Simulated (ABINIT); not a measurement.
The system is IrRu.

```
Ir Ru
1.0
     1.34814    0.77835    4.42578
    -1.34814    0.77835    4.42578
     0.00000   -1.55670    4.42578
Ir Ru
1 1
Direct
  0.00000 0.00000 0.00000
  0.50000 0.50000 0.50000
```

The cell comes from a database or a generator and needn't be the stable form of this composition.

```yaml
Program: ABINIT 10.8.3 (patched build)
Task: relaxation of cell and atoms
Functional: LDA
Potentials_or_basis: JTH PAW LDA v2.0
Cutoff: 435 eV
k_mesh: 11 × 11 × 11
Occupations: fermi-dirac, width 0.05 eV
Spin: no spin polarisation
```

At the start: pressure -12.4 GPa; volume 13.93 Å³/atom.

Question: Where does the relaxation end?

Answer: Over 5 steps the energy falls by 19.5 meV/atom and the volume is 13.45 Å³/atom (-3.4 %); space group R-3m (No. 166, to 0.05 Å).

Step by step:
```tsv
step	energy change (eV)	largest force (eV/Å)	pressure (GPa)	volume (Å³)
1	0.0000	0.0000	-12.41	27.86
2	-0.0386	0.0000	1.27	26.82
3	-0.0390	0.0000	-0.04	26.91
4	-0.0390	0.0000	-0.05	26.91
5	-0.0391	0.0000	0.00	26.91
```

Final structure:
```
Ir Ru
1.0
     1.33453    0.77049    4.36134
    -1.33453    0.77049    4.36134
     0.00000   -1.54099    4.36134
Ir Ru
1 1
Direct
  0.00000 0.00000 0.00000
  0.50000 0.50000 0.50000
```

The LDA cell relaxation behind this (2 atoms in its input) took 9.1 min on one thread of Intel Xeon Platinum 8488C (Sapphire Rapids). Command: `abinit run.abi > log 2>&1`. The host was shared with other jobs, which can slow a run.
